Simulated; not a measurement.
**Au: a sweep of the k mesh**

Aim: hold Au and all else fixed and vary the k mesh, to see how far energy and properties move.

Program: an electronic-structure code. Level of theory: DFT LDA, with the methods named in each step. These are calculated values, not measurements.

## (1) The starting structure

The structure is cubic, space group Fm-3m (No. 225). Conventional cell: a = 4.171 Å, b = 4.171 Å, c = 4.171 Å, α = 90.00°, β = 90.00°, γ = 90.00°. Au (site symmetry m-3m) is surrounded by 12 Au at 2.95 Å.

As a file:

```cif
data_structure
_symmetry_space_group_name_H-M 'Fm-3m'
_symmetry_Int_Tables_number 225
_cell_length_a 4.1713
_cell_length_b 4.1713
_cell_length_c 4.1713
_cell_angle_alpha 90.000
_cell_angle_beta 90.000
_cell_angle_gamma 90.000
_cell_volume 72.58
loop_
_atom_site_label
_atom_site_type_symbol
_atom_site_symmetry_multiplicity
_atom_site_Wyckoff_symbol
_atom_site_fract_x
_atom_site_fract_y
_atom_site_fract_z
_atom_site_occupancy
Au1 Au 4 a 0.00000 0.00000 0.00000 1
```

The file gives the conventional cell by its symmetry; the runs use the cell typed in the input.

Structure from a Materials Project entry, not relaxed further.

## (2) With k mesh [4, 4, 4]

input.yaml reads:

```yaml
crystal:
  lattice:
    - [0.0, 2.0856442657, 2.0856442657]
    - [2.0856442657, 0.0, 2.0856442657]
    - [2.0856442657, 2.0856442657, 0.0]
  atoms:
    - { symbol: Au, position: [0.0, 0.0, 0.0] }
kpoints:
  mp_grid: { grid: [4, 4, 4] }
scf:
  occupations: { method: fermi_dirac, width: 0.03 }
hamiltonian:
  xc: lda
  pseudopotentials: { kind: all_electron, lapw: { basis_error: 0.00025 } }
output:
  forces: true
  stress: true
  eigenvalues: true
```

Log, shortened:

```text
LAPW: plane waves up to 8.431 Å⁻¹, error target 2.5e-4 eV per atom; small_component_spin mean_spin; Au in spheres of 1.475 Å, 43 of its electrons in bands, Dirac shells []
[...]
Pseudopotentials: kind: all_electron
Pseudopotential: Au, LAPW, valence charge 43, Koelling and Harmon's equation, gaussian nucleus
Functional definition: SPW92
[...]
Crystal: 1 atoms, lattice volume = 18.145 Å³
Basis set: ecut = 270.84434466797194 eV, 169 PW (Γ), exchange–correlation at level 2
Bands: 26, of which v1, the nominal top of the filled ones, is band 22 counted from 1 (21 counted from 0)
Symmetry: 48 space group operations
Space group: Fm-3m (ITA 225), of the structure as read, at distance tolerance 2.6e-5 Å
k-points: 8 of 64
[...]
SCF iter   1: F=—  HF=-516940.749153 eV  |F-HF|=—  |Δ(HF+E_count)|=         —  Δρ=2.24e-2  dr2=5.45e-2  ethr=1.26e-4  ⟨swp⟩=2.9  Hψ=1282  notcnv=0
[...]
the basis was enlarged: its passes take 170.7 KiB over the memory plan, 1 of 1 planned eigensolver slots
[...]
SCF iter   7: F=-516940.430733 eV  HF=-516940.430733 eV  |F-HF|=4.66e-10  |Δ(HF+E_count)|=   7.03e-8  Δρ=5.25e-6  dr2=3.54e-9  ethr=2.19e-10  ⟨swp⟩=3.0  Hψ=627  notcnv=0
[...]
SCF converged after 7 iterations
Free energy (F): -516940.430733 eV
[...]
E sigma→0 (E₀):  -516940.428784 eV
Entropy (-TS):   -0.003898 eV (-3.898 meV/atom)
Fermi energy:    23.664356 eV
[...]
--- Forces (eV/Å), atoms counted from 1 ---
  atom   1  Au    -0.00000000    -0.00000000     0.00000000
[...]
--- Stress (GPa, compression-positive) ---
      -11.597352       0.000000       0.000000
        0.000000     -11.597352      -0.000000
        0.000000      -0.000000     -11.597352
  P = ⅓ Tr σ = -11.5974 GPa (-115.974 kbar)
--- Band table (eV; the first three rows and the last of 8) ---
  k-point 0: bands = ["-299.3984", "-299.3984", "-299.3984", "-299.3866", "-299.3866", "-82.5276", "-55.6370", "-55.6278", "-55.6278", "-55.6278", "-55.6217", "-55.6217", "-55.6217", "-33.7626", "-33.7626", "-33.7626", "13.5361", "18.4757", "18.4757", "18.4757", "19.8595", "19.8595", [...]
[...]
```

Wall time 1.9 s (1 thread, shared host).

Read from it: pressure -11.60 GPa; no gap.

## (3) With k mesh [4, 4, 4], PAW files

input.yaml: that of step 2 with these lines changed.

```diff
@@ -13,3 +13,3 @@
   xc: lda
-  pseudopotentials: { kind: all_electron, lapw: { basis_error: 0.00025 } }
+  pseudopotentials: { kind: paw }
 output:
@@ -18 +18,2 @@
   eigenvalues: true
+  efg: { contact_densities: true }
```

Log, shortened:

```text
Au: output.efg is read without spin–orbit coupling, which moves field gradients at and beside such atoms by some per cent and up to a factor of two; PAW files take it under magnetization.noncollinear and magnetization.spin_orbit
[...]
Pseudopotentials: kind: paw
Pseudopotential: Au, paw, valence charge 19, recommended cutoff 420 eV (normal)
[... 1 set-up line as earlier in the session ...]
[...]
Crystal: 1 atoms, lattice volume = 18.145 Å³
Basis set: ecut = 420 eV, 339 PW (Γ)
Bands: 14, of which v1, the nominal top of the filled ones, is band 10 counted from 1 (9 counted from 0)
[... 2 set-up lines as earlier in the session ...]
k-points: 8 of 64
[...]
SCF iter   1: F=—  HF=-12864.688874 eV  |F-HF|=—  |Δ(HF+E_count)|=         —  Δρ=8.59e-3  dr2=9.39e-3  ethr=1.77e-3  ⟨swp⟩=5.0  Hψ=581  notcnv=0
[...]
SCF converged after 6 iterations
Free energy (F): -12864.685975 eV
[...]
E sigma→0 (E₀):  -12864.684026 eV
Entropy (-TS):   -0.003898 eV (-3.898 meV/atom)
Fermi energy:    19.388971 eV
[...]
--- Forces (eV/Å), atoms counted from 1 ---
  atom   1  Au    -0.00000000     0.00000000     0.00000000
[...]
--- Stress (GPa, compression-positive) ---
      -11.599564      -0.000000      -0.000000
       -0.000000     -11.599564      -0.000000
       -0.000000      -0.000000     -11.599564
  P = ⅓ Tr σ = -11.5996 GPa (-115.996 kbar)
--- PAW observables at the nuclei: V_zz in 10²¹ V/m², potentials from the cell's mean, atoms counted from 1 ---
  atom   1  Au V_zz =    -0.000000   η = 0.0000   by run symmetry: forbidden
            electrostatic potential = -16461.416885 V   contact ρ = 13028685.079831 e/Å³
--- Band table (eV; the first three rows and the last of 8) ---
  k-point 0: bands = ["-86.8150", "-38.0507", "-38.0507", "-38.0507", "9.2598", "14.2002", "14.2002", "14.2002", "15.5839", "15.5839", "33.1067", "36.6945", "36.6945", "36.6945"]
[...]
```

It took 1.4 s on 1 thread, shared host.

Read from it: pressure -11.60 GPa; no gap.

## (4) With k mesh [8, 8, 8]

input.yaml: that of step 3 with these lines changed.

```diff
@@ -8,3 +8,3 @@
 kpoints:
-  mp_grid: { grid: [4, 4, 4] }
+  mp_grid: { grid: [8, 8, 8] }
 scf:
@@ -13,3 +13,3 @@
   xc: lda
-  pseudopotentials: { kind: paw }
+  pseudopotentials: { kind: all_electron, lapw: { basis_error: 0.00025 } }
 output:
@@ -18,2 +18 @@
   eigenvalues: true
-  efg: { contact_densities: true }
```

Log, shortened:

```text
LAPW: plane waves up to 8.431 Å⁻¹, error target 2.5e-4 eV per atom; small_component_spin mean_spin; Au in spheres of 1.475 Å, 43 of its electrons in bands, Dirac shells []
[...]
[... 3 set-up lines as earlier in the session ...]
[...]
Crystal: 1 atoms, lattice volume = 18.145 Å³
Basis set: ecut = 270.84434466797194 eV, 169 PW (Γ), exchange–correlation at level 2
Bands: 26, of which v1, the nominal top of the filled ones, is band 22 counted from 1 (21 counted from 0)
[... 2 set-up lines as earlier in the session ...]
k-points: 29 of 512
[...]
SCF iter   1: F=—  HF=-516940.902675 eV  |F-HF|=—  |Δ(HF+E_count)|=         —  Δρ=2.20e-2  dr2=5.13e-2  ethr=1.19e-4  ⟨swp⟩=3.0  Hψ=4648  notcnv=0
[...]
the basis was enlarged: its passes take 170.7 KiB over the memory plan, 1 of 1 planned eigensolver slots
[...]
SCF iter   6: F=-516940.592645 eV  HF=-516940.592644 eV  |F-HF|=3.71e-8  |Δ(HF+E_count)|=   9.66e-6  Δρ=2.57e-5  dr2=7.57e-8  ethr=3.71e-8  ⟨swp⟩=2.1  Hψ=2195  notcnv=0
[...]
SCF converged after 6 iterations
Free energy (F): -516940.592645 eV
[...]
E sigma→0 (E₀):  -516940.591458 eV
Entropy (-TS):   -0.002373 eV (-2.373 meV/atom)
Fermi energy:    22.711261 eV
[...]
--- Forces (eV/Å), atoms counted from 1 ---
  atom   1  Au    -0.00000000     0.00000000     0.00000000
[...]
--- Stress (GPa, compression-positive) ---
      -12.786220      -0.000000       0.000000
       -0.000000     -12.786220      -0.000000
        0.000000      -0.000000     -12.786220
  P = ⅓ Tr σ = -12.7862 GPa (-127.862 kbar)
--- Band table (eV; the first three rows and the last of 29) ---
[... band rows left out ...]
[...]
```

Run time: 4.2 s. Hardware: 1 thread, shared host.

In short: pressure -12.79 GPa; no gap.

## (5) With k mesh [8, 8, 8], PAW files

input.yaml: that of step 4 with these lines changed.

```diff
@@ -13,3 +13,3 @@
   xc: lda
-  pseudopotentials: { kind: all_electron, lapw: { basis_error: 0.00025 } }
+  pseudopotentials: { kind: paw }
 output:
@@ -18 +18,2 @@
   eigenvalues: true
+  efg: { contact_densities: true }
```

Log, shortened:

```text
Au: output.efg is read without spin–orbit coupling, which moves field gradients at and beside such atoms by some per cent and up to a factor of two; PAW files take it under magnetization.noncollinear and magnetization.spin_orbit
[...]
[... 3 set-up lines as earlier in the session ...]
[...]
Crystal: 1 atoms, lattice volume = 18.145 Å³
Basis set: ecut = 420 eV, 339 PW (Γ)
Bands: 14, of which v1, the nominal top of the filled ones, is band 10 counted from 1 (9 counted from 0)
[... 2 set-up lines as earlier in the session ...]
k-points: 29 of 512
[...]
SCF iter   1: F=—  HF=-12864.850113 eV  |F-HF|=—  |Δ(HF+E_count)|=         —  Δρ=8.08e-3  dr2=7.56e-3  ethr=1.77e-3  ⟨swp⟩=5.0  Hψ=2088  notcnv=0
[...]
SCF converged after 6 iterations
Free energy (F): -12864.847912 eV
[...]
E sigma→0 (E₀):  -12864.846726 eV
Entropy (-TS):   -0.002373 eV (-2.373 meV/atom)
Fermi energy:    18.435614 eV
[...]
--- Forces (eV/Å), atoms counted from 1 ---
  atom   1  Au     0.00000000    -0.00000000    -0.00000000
[...]
--- Stress (GPa, compression-positive) ---
      -12.787255      -0.000000       0.000000
       -0.000000     -12.787255       0.000000
        0.000000      -0.000000     -12.787255
  P = ⅓ Tr σ = -12.7873 GPa (-127.873 kbar)
--- PAW observables at the nuclei: V_zz in 10²¹ V/m², potentials from the cell's mean, atoms counted from 1 ---
  atom   1  Au V_zz =    -0.000000   η = 0.0000   by run symmetry: forbidden
            electrostatic potential = -16461.428922 V   contact ρ = 13028682.593350 e/Å³
--- Band table (eV; the first three rows and the last of 29) ---
  k-point 0: bands = ["-86.7969", "-38.0331", "-38.0331", "-38.0331", "9.2626", "14.2144", "14.2144", "14.2144", "15.5961", "15.5961", "33.1136", "36.6915", "36.6915", "36.6915"]
[...]
```

Run time: 1.6 s. Hardware: 1 thread, shared host.

Read from it: pressure -12.79 GPa; no gap.

## (6) With k mesh [11, 11, 11]

input.yaml: that of step 5 with these lines changed.

```diff
@@ -8,3 +8,3 @@
 kpoints:
-  mp_grid: { grid: [8, 8, 8] }
+  mp_grid: { grid: [11, 11, 11] }
 scf:
@@ -13,3 +13,3 @@
   xc: lda
-  pseudopotentials: { kind: paw }
+  pseudopotentials: { kind: all_electron, lapw: { basis_error: 0.00025 } }
 output:
@@ -18,2 +18 @@
   eigenvalues: true
-  efg: { contact_densities: true }
```

Log, shortened:

```text
LAPW: plane waves up to 8.431 Å⁻¹, error target 2.5e-4 eV per atom; small_component_spin mean_spin; Au in spheres of 1.475 Å, 43 of its electrons in bands, Dirac shells []
[...]
[... 3 set-up lines as earlier in the session ...]
[...]
Crystal: 1 atoms, lattice volume = 18.145 Å³
Basis set: ecut = 270.84434466797194 eV, 169 PW (Γ), exchange–correlation at level 2
Bands: 26, of which v1, the nominal top of the filled ones, is band 22 counted from 1 (21 counted from 0)
[... 2 set-up lines as earlier in the session ...]
k-points: 56 of 1331
[...]
SCF iter   1: F=—  HF=-516940.948605 eV  |F-HF|=—  |Δ(HF+E_count)|=         —  Δρ=2.22e-2  dr2=5.18e-2  ethr=1.20e-4  ⟨swp⟩=3.0  Hψ=8968  notcnv=0
[...]
the basis was enlarged: its passes take 170.7 KiB over the memory plan, 1 of 1 planned eigensolver slots
[...]
SCF iter   6: F=-516940.634354 eV  HF=-516940.634354 eV  |F-HF|=1.75e-10  |Δ(HF+E_count)|=   5.31e-8  Δρ=3.20e-6  dr2=9.01e-10  ethr=1.78e-9  ⟨swp⟩=2.0  Hψ=4236  notcnv=0
[...]
SCF converged after 6 iterations
Free energy (F): -516940.634354 eV
[...]
E sigma→0 (E₀):  -516940.634291 eV
Entropy (-TS):   -0.000126 eV (-0.126 meV/atom)
Fermi energy:    22.953855 eV
[...]
--- Forces (eV/Å), atoms counted from 1 ---
  atom   1  Au    -0.00000000    -0.00000000     0.00000000
[...]
--- Stress (GPa, compression-positive) ---
      -13.587855       0.000000       0.000000
        0.000000     -13.587855       0.000000
        0.000000       0.000000     -13.587855
  P = ⅓ Tr σ = -13.5879 GPa (-135.879 kbar)
--- Band table (eV; the first three rows and the last of 56) ---
[... band rows left out ...]
[...]
```

Wall time 7.5 s (1 thread, shared host).

This run gives: pressure -13.59 GPa; no gap.

## (7) With k mesh [11, 11, 11], PAW files

input.yaml: that of step 6 with these lines changed.

```diff
@@ -13,3 +13,3 @@
   xc: lda
-  pseudopotentials: { kind: all_electron, lapw: { basis_error: 0.00025 } }
+  pseudopotentials: { kind: paw }
 output:
@@ -18 +18,2 @@
   eigenvalues: true
+  efg: { contact_densities: true }
```

Log, shortened:

```text
Au: output.efg is read without spin–orbit coupling, which moves field gradients at and beside such atoms by some per cent and up to a factor of two; PAW files take it under magnetization.noncollinear and magnetization.spin_orbit
[...]
[... 3 set-up lines as earlier in the session ...]
[...]
Crystal: 1 atoms, lattice volume = 18.145 Å³
Basis set: ecut = 420 eV, 339 PW (Γ)
Bands: 14, of which v1, the nominal top of the filled ones, is band 10 counted from 1 (9 counted from 0)
[... 2 set-up lines as earlier in the session ...]
k-points: 56 of 1331
[...]
SCF iter   1: F=—  HF=-12864.892222 eV  |F-HF|=—  |Δ(HF+E_count)|=         —  Δρ=8.42e-3  dr2=8.81e-3  ethr=1.77e-3  ⟨swp⟩=5.0  Hψ=4061  notcnv=0
[...]
SCF converged after 6 iterations
Free energy (F): -12864.889608 eV
[...]
E sigma→0 (E₀):  -12864.889545 eV
Entropy (-TS):   -0.000126 eV (-0.126 meV/atom)
Fermi energy:    18.678634 eV
[...]
--- Forces (eV/Å), atoms counted from 1 ---
  atom   1  Au     0.00000000     0.00000000     0.00000000
[...]
--- Stress (GPa, compression-positive) ---
      -13.587447      -0.000000      -0.000000
       -0.000000     -13.587447      -0.000000
        0.000000       0.000000     -13.587447
  P = ⅓ Tr σ = -13.5874 GPa (-135.874 kbar)
--- PAW observables at the nuclei: V_zz in 10²¹ V/m², potentials from the cell's mean, atoms counted from 1 ---
  atom   1  Au V_zz =    -0.000000   η = 0.0000   by run symmetry: forbidden
            electrostatic potential = -16461.413619 V   contact ρ = 13028676.163754 e/Å³
--- Band table (eV; the first three rows and the last of 56) ---
  k-point 0: bands = ["-86.8073", "-38.0426", "-38.0426", "-38.0426", "9.2626", "14.2097", "14.2097", "14.2097", "15.5893", "15.5893", "33.1166", "36.6899", "36.6899", "36.6899"]
[...]
```

It took 1.8 s on 1 thread, shared host.

This run gives: pressure -13.59 GPa; no gap.

## (8) With k mesh [21, 21, 21]

input.yaml: that of step 7 with these lines changed.

```diff
@@ -8,3 +8,3 @@
 kpoints:
-  mp_grid: { grid: [11, 11, 11] }
+  mp_grid: { grid: [21, 21, 21] }
 scf:
@@ -13,3 +13,3 @@
   xc: lda
-  pseudopotentials: { kind: paw }
+  pseudopotentials: { kind: all_electron, lapw: { basis_error: 0.00025 } }
 output:
@@ -18,2 +18 @@
   eigenvalues: true
-  efg: { contact_densities: true }
```

Log, shortened:

```text
LAPW: plane waves up to 8.431 Å⁻¹, error target 2.5e-4 eV per atom; small_component_spin mean_spin; Au in spheres of 1.475 Å, 43 of its electrons in bands, Dirac shells []
[...]
[... 3 set-up lines as earlier in the session ...]
[...]
Crystal: 1 atoms, lattice volume = 18.145 Å³
Basis set: ecut = 270.84434466797194 eV, 169 PW (Γ), exchange–correlation at level 2
Bands: 26, of which v1, the nominal top of the filled ones, is band 22 counted from 1 (21 counted from 0)
[... 2 set-up lines as earlier in the session ...]
k-points: 286 of 9261
[...]
SCF iter   1: F=—  HF=-516940.942137 eV  |F-HF|=—  |Δ(HF+E_count)|=         —  Δρ=2.24e-2  dr2=5.29e-2  ethr=1.23e-4  ⟨swp⟩=3.0  Hψ=45878  notcnv=0
[...]
the basis was enlarged: its passes take 170.7 KiB over the memory plan, 1 of 1 planned eigensolver slots
[...]
SCF iter   6: F=-516940.623853 eV  HF=-516940.623853 eV  |F-HF|=1.57e-9  |Δ(HF+E_count)|=   5.27e-8  Δρ=3.78e-6  dr2=1.01e-9  ethr=1.76e-9  ⟨swp⟩=2.0  Hψ=21621  notcnv=0
[...]
SCF converged after 6 iterations
Free energy (F): -516940.623853 eV
[...]
E sigma→0 (E₀):  -516940.623110 eV
Entropy (-TS):   -0.001487 eV (-1.487 meV/atom)
Fermi energy:    22.858151 eV
[...]
--- Forces (eV/Å), atoms counted from 1 ---
  atom   1  Au    -0.00000000     0.00000000     0.00000000
[...]
--- Stress (GPa, compression-positive) ---
      -13.593315      -0.000000       0.000000
       -0.000000     -13.593315      -0.000000
        0.000000      -0.000000     -13.593315
  P = ⅓ Tr σ = -13.5933 GPa (-135.933 kbar)
--- Band table (eV; the first three rows and the last of 286) ---
[... band rows left out ...]
[...]
```

Wall time 33 s (1 thread, shared host).

Read from it: pressure -13.59 GPa; no gap.

## (9) With k mesh [21, 21, 21], PAW files

input.yaml: that of step 8 with these lines changed.

```diff
@@ -13,3 +13,3 @@
   xc: lda
-  pseudopotentials: { kind: all_electron, lapw: { basis_error: 0.00025 } }
+  pseudopotentials: { kind: paw }
 output:
@@ -18 +18,2 @@
   eigenvalues: true
+  efg: { contact_densities: true }
```

Log, shortened:

```text
Au: output.efg is read without spin–orbit coupling, which moves field gradients at and beside such atoms by some per cent and up to a factor of two; PAW files take it under magnetization.noncollinear and magnetization.spin_orbit
[...]
[... 3 set-up lines as earlier in the session ...]
[...]
Crystal: 1 atoms, lattice volume = 18.145 Å³
Basis set: ecut = 420 eV, 339 PW (Γ)
Bands: 14, of which v1, the nominal top of the filled ones, is band 10 counted from 1 (9 counted from 0)
[... 2 set-up lines as earlier in the session ...]
k-points: 286 of 9261
[...]
SCF iter   1: F=—  HF=-12864.881916 eV  |F-HF|=—  |Δ(HF+E_count)|=         —  Δρ=8.57e-3  dr2=9.45e-3  ethr=1.77e-3  ⟨swp⟩=5.0  Hψ=20733  notcnv=0
[...]
SCF converged after 6 iterations
Free energy (F): -12864.879109 eV
[...]
E sigma→0 (E₀):  -12864.878365 eV
Entropy (-TS):   -0.001488 eV (-1.488 meV/atom)
Fermi energy:    18.582784 eV
[...]
--- Forces (eV/Å), atoms counted from 1 ---
  atom   1  Au    -0.00000000    -0.00000000     0.00000000
[...]
--- Stress (GPa, compression-positive) ---
      -13.592422      -0.000000      -0.000000
        0.000000     -13.592422       0.000000
        0.000000       0.000000     -13.592422
  P = ⅓ Tr σ = -13.5924 GPa (-135.924 kbar)
--- PAW observables at the nuclei: V_zz in 10²¹ V/m², potentials from the cell's mean, atoms counted from 1 ---
  atom   1  Au V_zz =    +0.000000   η = 0.0000   by run symmetry: forbidden
            electrostatic potential = -16461.409196 V   contact ρ = 13028674.994911 e/Å³
--- Band table (eV; the first three rows and the last of 286) ---
  k-point 0: bands = ["-86.8117", "-38.0468", "-38.0468", "-38.0468", "9.2620", "14.2063", "14.2063", "14.2063", "15.5865", "15.5865", "33.1149", "36.6906", "36.6906", "36.6906"]
[...]
```

Wall time 4.1 s (1 thread, shared host).

Read from it: pressure -13.59 GPa; no gap.

## (10) All runs together

```
        k mesh  energy from the last row of the method (meV/atom)  pressure (GPa)  SCF cycles, all passes   time
   4×4×4, LAPW                                             194.33          -11.60                       7  1.9 s
    4×4×4, PAW                                             194.34          -11.60                       6  1.4 s
   8×8×8, LAPW                                              31.65          -12.79                       6  4.2 s
    8×8×8, PAW                                              31.64          -12.79                       6  1.6 s
11×11×11, LAPW                                             -11.18          -13.59                       6  7.5 s
 11×11×11, PAW                                             -11.18          -13.59                       6  1.8 s
21×21×21, LAPW                                               0.00          -13.59                       6   33 s
 21×21×21, PAW                                               0.00          -13.59                       6  4.1 s
```

Energies are those extrapolated to zero smearing.

## (11) What came out

| quantity | value |
| --- | --- |
| energy error of the loosest run (LAPW) | 194.3 meV/atom |
| within 1 meV/atom from | no run before the tightest |
| pressure, lowest to highest (LAPW) | -13.59 to -11.60 GPa |

What this shows: At the loosest setting in the table the energy misses the tightest run by 194.3 meV/atom; even the run before the tightest is more than 1 meV/atom away, so the sweep hasn't shown convergence. Without a gap the Fermi surface must be resolved, so the energy converges slowly and unevenly with the mesh. The pressure spans 2.00 GPa (LAPW). The tightest run took 33 s against 1.9 s for the loosest. Spin-orbit coupling is left out, though the cell holds Au; in elements this heavy it can shift bands and gaps by tenths of an eV.
